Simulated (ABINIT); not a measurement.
Input of an ABINIT 10.8.3 (patched build) run:

Contents of run.abi:

```
# Datasets: one volume each
ndtset 7
getwfk -1
scalecart1 3*0.9795861087
scalecart2 3*0.9864848297
scalecart3 3*0.9932883884
scalecart4 3*1.0000000000
scalecart5 3*1.0066227096
scalecart6 3*1.0131594038
scalecart7 3*1.0196128224

# Pseudopotentials
pp_dirpath "./"
pseudos "Ba.GGA_PBE-JTH.xml, Si.GGA_PBE-JTH.xml, Al.GGA_PBE-JTH.xml, H.GGA_PBE-JTH.xml"

# Structure
acell 3*1.0
rprim
     8.1905029754     0.0000000000     0.0000000000
    -4.0952514877     7.0931836464     0.0000000000
     0.0000000000     0.0000000000     9.9447819966
ntypat 4
znucl 56 14 13 1
natom 4
typat 1 2 3 4
xred
     0.0000000000     0.0000000000     0.0004360000
     0.3333333333     0.6666666667     0.5423070000
     0.6666666667     0.3333333333     0.4652480000
     0.6666666667     0.3333333333     0.1349100000

# Plane-wave basis
ecut 680.284656 eV
pawecutdg 47.0

# k points
kptopt 1
ngkpt 7 7 5
nshiftk 1
shiftk 0.0 0.0 0.0

# Exchange and correlation
ixc 11

# Bands and occupations
nband 13
occopt 3
tsmear 0.05 eV

# SCF cycle
nstep 100
tolvrs 1.0e-9

# Output
iomode 3
prtwf 1
prtden 0
prteig 0
prtebands 0
```

Potentials or basis: JTH PAW PBE v2.0.

Run with:

```sh
$ abinit run.abi > log 2>&1
```

(1) What does it give for the equilibrium volume?

(2) Predict the bulk modulus at fixed shape and positions.

Answers

(1) 21.36 Å³/atom (rough: see the caveat).

(2) 53 GPa (rough).

Caveat: pressures at fixed basis lie under the slope of the energies; this set's barium file shifts pressures by 1.5 GPa and gaps by 0.1 eV against other sets; the cell was scaled at fixed shape and fractional positions, which overstates the stiffness of a crystal with free parameters, most of all of layers and chains; the fit is rough or its minimum lies at the end of the range.

The PBE equation of state behind this (4 atoms in its input) needed 13 min (wall time) on one thread of Intel Xeon at 2.5 GHz (Skylake/Cascade Lake). The host was shared, so the time is rough.
